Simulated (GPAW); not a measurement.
# TaWSe4 (P-6m2) in GPAW: notebook, part 2 of 2

GPAW 26.7.0. Earlier steps stand in the parts before.

**3. Band structure, PBEsol, spin-orbit coupling, no magnetisation**

Contents of run.py:

```python
import numpy as np
from ase import Atoms
from ase.dft.bandgap import bandgap
from ase.io import write
from ase.units import GPa
from gpaw import GPAW, PW, setup_paths
from gpaw.spinorbit import soc_eigenstates

setup_paths.insert(0, '.')

atoms = Atoms(['W', 'Ta', 'Se', 'Se', 'Se', 'Se'],
              cell=[[3.4025215766, 0.0, 0.0],
                    [-1.7012607883, 2.9466701222, 0.0],
                    [0.0, 0.0, 13.575497]],
              scaled_positions=[[0.6666666667, 0.3333333333, 0.0],
                                [0.6666666667, 0.3333333333, 0.5],
                                [0.3333333333, 0.6666666667, 0.374042],
                                [0.0, 0.0, 0.121882],
                                [0.0, 0.0, 0.878118],
                                [0.3333333333, 0.6666666667, 0.625958]],
              pbc=True)

calc = GPAW(mode=PW(600),
            xc='PBEsol',
            kpts={'size': (9, 9, 2), 'gamma': True},
            occupations={'name': 'fermi-dirac', 'width': 0.05},
            nbands=45,
            convergence={'density': 1e-05, 'energy': 1e-05},
            maxiter=150,
            txt='gpaw.txt')
atoms.calc = calc
energy = atoms.get_potential_energy()
forces = atoms.get_forces()
stress = atoms.get_stress()
calc.write('gs.gpw')
write('result.traj', atoms)
print(f'Energy: {energy:.6f} eV')
print('Forces (eV/A):')
print(forces.round(4))
print('Stress (GPa):', (stress / GPa).round(3))
print('Fermi level:', round(calc.get_fermi_level(), 4), 'eV')
print(f'Gap: {bandgap(calc)[0]:.4f} eV, direct: {bandgap(calc, direct=True)[0]:.4f} eV')

path = atoms.cell.bandpath('GMKGALHA,LM,KH', npoints=100, eps=1e-4)
bs_calc = calc.fixed_density(kpts=path, symmetry='off', nbands=71,
                             convergence={'bands': 'CBM+6.0', 'eigenstates': 1e-6}, txt='bands.txt')
bs = bs_calc.band_structure()
bs.write('bs.json')
print(f'Gap on the path: {bandgap(bs_calc)[0]:.4f} eV')

soc = soc_eigenstates(bs_calc, theta=0, phi=0)
np.savetxt('soc_bands.dat', soc.eigenvalues(), fmt='%.4f')
mesh = soc_eigenstates('gs.gpw', theta=0, phi=0)
np.savetxt('soc_mesh.dat', mesh.eigenvalues(), fmt='%.4f')
print('Fermi level with spin-orbit coupling:', round(mesh.fermi_level, 4), 'eV')
```

Potentials or basis: PAW data sets generated in the run's folder for this functional, pw.

The run is started by

```sh
gpaw-setup -f PBEsol Se Ta W
OMP_NUM_THREADS=1 python run.py
```

gpaw.txt:

```text
__  _  _
 | _ |_)|_||  |
 |__||  | ||/\| - 26.7.0

Input parameters:
  mode=PW(ecut=600.0),
  convergence={'density': 1e-05, 'energy': 1e-05},
  kpts=MonkhorstPack(size=(9, 9, 2), gamma=True),
  maxiter=150,
  nbands=45,
  occupations=Occupations(name='fermi-dirac', width=0.05),
  xc=XC(name='PBEsol')

Diagonalizing LCAO Hamiltonian
Converting LCAO to pw mode

       Se

         Se

            Ta
         Se

       Se
            W

Atoms  # Å, Bohr magnetons
|   | symbol |         x |        y |         z |    initial magnetic moments |
|---|--------|-----------|----------|-----------|-----------------------------|
| 0 |      W |  1.701261 | 0.982223 |  0.000000 | ( 0.0000,  0.0000,  0.0000) |
| 1 |     Ta |  1.701261 | 0.982223 |  6.787749 | ( 0.0000,  0.0000,  0.0000) |
| 2 |     Se | -0.000000 | 1.964447 |  5.077806 | ( 0.0000,  0.0000,  0.0000) |
| 3 |     Se |  0.000000 | 0.000000 |  1.654609 | ( 0.0000,  0.0000,  0.0000) |
| 4 |     Se |  0.000000 | 0.000000 | 11.920888 | ( 0.0000,  0.0000,  0.0000) |
| 5 |     Se | -0.000000 | 1.964447 |  8.497691 | ( 0.0000,  0.0000,  0.0000) |

Unit cell  # Å
| periodic |         x |        y |         z |   lengths |     angles |
|----------|-----------|----------|-----------|-----------|------------|
|      yes |  3.402522 | 0.000000 |  0.000000 |  3.402522 |  90.000000 |
|      yes | -1.701261 | 2.946670 |  0.000000 |  3.402522 |  90.000000 |
|      yes |  0.000000 | 0.000000 | 13.575497 | 13.575497 | 120.000000 |

Number of symmetries: 12
Symmetry operations  # r_c * U_cc + t_c -> r_c
|    | kind |            matrix            |
|----|------|------------------------------|
|  0 |  σ   |  1, 1, 0,  0,-1, 0,  0, 0, 1 |
|  1 |  C2  |  1, 1, 0,  0,-1, 0,  0, 0,-1 |
|  2 |  E   |  1, 0, 0,  0, 1, 0,  0, 0, 1 |
|  3 |  σ   |  1, 0, 0,  0, 1, 0,  0, 0,-1 |
|  4 |  C3  |  0, 1, 0, -1,-1, 0,  0, 0, 1 |
|  5 |  S3  |  0, 1, 0, -1,-1, 0,  0, 0,-1 |
|  6 |  σ   |  0,-1, 0, -1, 0, 0,  0, 0, 1 |
|  7 |  C2  |  0,-1, 0, -1, 0, 0,  0, 0,-1 |
|  8 |  σ   | -1, 0, 0,  1, 1, 0,  0, 0, 1 |
|  9 |  C2  | -1, 0, 0,  1, 1, 0,  0, 0,-1 |
| 10 |  C3  | -1,-1, 0,  1, 0, 0,  0, 0, 1 |
| 11 |  S3  | -1,-1, 0,  1, 0, 0,  0, 0,-1 |

BZ-sampling:
  Number of BZ points: 162
  Number of IBZ points: 24

  Monkhorst-Pack size: [9, 9, 2]
  Monkhorst-Pack shift: [0.0, 0.0, 0.25]

K-points  # in reciprocal-cell coordinates
|     |                                coordinates |     weight |
|-----|--------------------------------------------|------------|
|   0 | (  0.00000000,   0.00000000,   0.00000000) | 0.00617284 |
|   1 | (  0.00000000,   0.00000000,   0.50000000) | 0.00617284 |
|   2 | (  0.11111111,   0.00000000,   0.00000000) | 0.03703704 |
|   3 | (  0.11111111,   0.00000000,   0.50000000) | 0.03703704 |
[... 106 lines left out ...]

Reference energy: -1126922.237903  # eV

eigensolver:
  PPCG
  Converge bands: occupied
  niter=2

density mixing:
  MSR1-Mixer
  Pratt-step length: 0.05
  Maximum mixing coefficient: 0.75
  Old densities: 10
  SVD Regularization: 0.005
  Good broyden scale: 1.0
  Trust region scale: 1.0
  Backstep threshold: 4.0
  History deletion threshold: 6.0
  Fourier metric: weight=20.0, sigma=0.015

occupation numbers:
  Fermi-Dirac:
    width: 0.0500  # eV

poisson solver:
  ecut: 4800.0  # eV

xc functional:
  name: PBEsol with 2 nearest neighbor stencil

convergence criteria:
- Maximum integral of absolute [dens]ity change: 1e-05 electrons / valence electron
- Maximum [total energy] change in last 3 cyles: 1e-05 eV / valence electron
- Maximum integral of absolute [eigenst]ate change: 4e-08 eV^2 / valence electron
maximum number of iterations: 150

SCF iterations
|iter     | |      energy | eigst |  dens |
|---------|-|-------------|-------|-------|
|iter:   1| |  -42.897759 | +0.19 |       |
|iter:   2| |  -42.920112 | -1.92 | -1.23 |
|iter:   3| |  -44.165426 | -1.68 | -1.25 |
|iter:   4| |  -44.028746 | -1.55 | -1.23 |
|iter:   5| |  -42.503335 | -1.81 | -1.17 |
|iter:   6| |  -42.491322 | -3.51 | -1.79 |
|iter:   7| |  -42.488698 | -3.78 | -2.03 |
|iter:   8| |  -42.488651 | -4.73 | -2.65 |
|iter:   9| |  -42.488682c| -5.44 | -3.08 |
|iter:  10| |  -42.488685c| -6.62 | -3.76 |
|iter:  11| |  -42.488685c| -7.47c| -4.24 |
|iter:  12| |  -42.488684c| -7.67c| -4.94 |
|iter:  13| |  -42.488684c| -8.39c| -5.41c|

Converged in 13 steps
Energy contributions relative to reference atoms: (reference = -1126922.237903)

Energy contributions:
  Kinetic:          25.187488
  Coulomb:         -29.601080
  Zero:             -0.332275
  External:          0.000000
  Xc:              -37.729856
  Entropy:          -0.025921
  Spinorbit:         0.000000
  ----------------------------
  Free energy:     -42.501644
  Extrapolated:    -42.488684

dipole moment: (-10.442081, -22.907209, -50.531632)  # |e|*Ang

Fermi level: 6.853
Eigenvalues  # (at kpt = [0.000, 0.000, 0.000])
| band index |      eig [eV] | occ [0-2] |
|------------|---------------|-----------|
|          0 |       -67.240 |     2.000 |
|        ... |               |           |
|         17 |         5.138 |     2.000 |
|         18 |         5.138 |     2.000 |
|         19 |         5.293 |     2.000 |
|         20 |         5.293 |     2.000 |
|         21 |         5.997 |     2.000 |
|         22 |         6.206 |     2.000 |
[... 8 lines left out ...]
|         31 |        10.173 |     0.000 |
|         32 |        10.190 |     0.000 |
|        ... |               |           |
|         44 |        17.557 |     0.000 |

No gap
No difference between direct/indirect transitions

Forces  # eV/Ang
|        x |        y |        z |
|----------|----------|----------|
|  0.00000 |  0.00000 |  0.00000 |  # W    0
| -0.00000 |  0.00000 |  0.00000 |  # Ta   1
| -0.00000 |  0.00000 |  0.48575 |  # Se   2
| -0.00000 | -0.00000 | -0.46431 |  # Se   3
| -0.00000 | -0.00000 |  0.46431 |  # Se   4
| -0.00000 |  0.00000 | -0.48575 |  # Se   5

Stress tensor  # eV/Ang^3
|        x |        y |        z |
|----------|----------|----------|
| 0.028913 | 0.000000 | 0.000000 |
| 0.000000 | 0.028913 | 0.000000 |
| 0.000000 | 0.000000 | 0.027673 |

# Writing to gs.gpw (mode='')
```

bands.txt:

```text
Diagonalizing LCAO Hamiltonian
Converting LCAO to pw mode
convergence criteria:
- Maximum integral of absolute [eigenst]ate change: 1e-06 eV^2 / valence electron
maximum number of iterations: 150

SCF iterations
|iter     | |      energy | eigst |  dens |
|---------|-|-------------|-------|-------|
|iter:   1| |             | +0.91 |       |
[... 106 lines left out ...]
         [0.5       , 0.        , 0.5       ],
         [0.5       , 0.        , 0.33333333],
         [0.5       , 0.        , 0.16666667],
         [0.5       , 0.        , 0.        ],
         [0.33333333, 0.33333333, 0.        ],
         [0.33333333, 0.33333333, 0.16666667],
         [0.33333333, 0.33333333, 0.33333333],
         [0.33333333, 0.33333333, 0.5       ]])),
  maxiter=150,
  nbands=71,
  occupations=Occupations(name='fermi-dirac', width=0.05),
  symmetry=Symmetry(point_group=False, time_reversal=False),
  xc=XC(name='PBEsol')
```

Run time: 11 min. Hardware: 1 thread of Arm Neoverse N1, shared host; peak memory 1.1 GiB.

Results:

| Item | Value |
| --- | --- |
| Free energy | -42.5016 eV |
| Pressure | -4.6 GPa |
| Largest force | 0.486 eV/Å |
| Band gap along the path | none (metal or under the smearing width) |

Forces in eV/Å, atoms in the order of the input:
```
W    0.000  0.000  0.000
Ta   0.000  0.000  0.000
Se   0.000  0.000  0.486
Se   0.000  0.000 -0.464
Se   0.000  0.000  0.464
Se   0.000  0.000 -0.486
```

Levels at the corners of the path, in eV from the Fermi level:
```csv
point,band 46,band 47,band 48,band 49,band 50,band 51,band 52,band 53,band 54,band 55
Γ,-0.87,-0.53,-0.53,-0.37,-0.37,0.72,0.72,2.30,2.30,2.56
M,-1.35,-1.01,-1.01,-0.77,-0.77,-0.36,-0.36,1.72,1.72,2.28
K,-2.32,-2.00,-1.94,-0.48,0.03,0.46,0.82,0.98,1.01,2.29
Γ,-0.87,-0.53,-0.53,-0.37,-0.37,0.72,0.72,2.30,2.30,2.56
A,-0.88,-0.53,-0.53,0.03,0.03,0.71,0.71,2.30,2.30,2.56
L,-1.35,-0.96,-0.96,-0.77,-0.77,-0.35,-0.34,1.72,1.72,2.28
H,-2.30,-1.99,-1.93,-0.47,0.04,0.47,0.83,0.98,1.02,2.28
A,-0.88,-0.53,-0.53,0.03,0.03,0.71,0.71,2.30,2.30,2.56
L,-1.35,-0.96,-0.96,-0.77,-0.77,-0.35,-0.34,1.72,1.72,2.28
M,-1.35,-1.01,-1.01,-0.77,-0.77,-0.36,-0.36,1.72,1.72,2.28
K,-2.32,-2.00,-1.94,-0.48,0.03,0.46,0.82,0.98,1.01,2.29
H,-2.30,-1.99,-1.93,-0.47,0.04,0.47,0.83,0.98,1.02,2.28
```

Caveat: spin-orbit coupling was added after a scalar SCF, so levels and gaps hold it while energy, forces, pressure and moments don't; this program's spin-orbit splittings come out too wide for heavy elements; this functional lacks dispersion, which binds the layers, so the pressure and a relaxed spacing across them are unreliable.
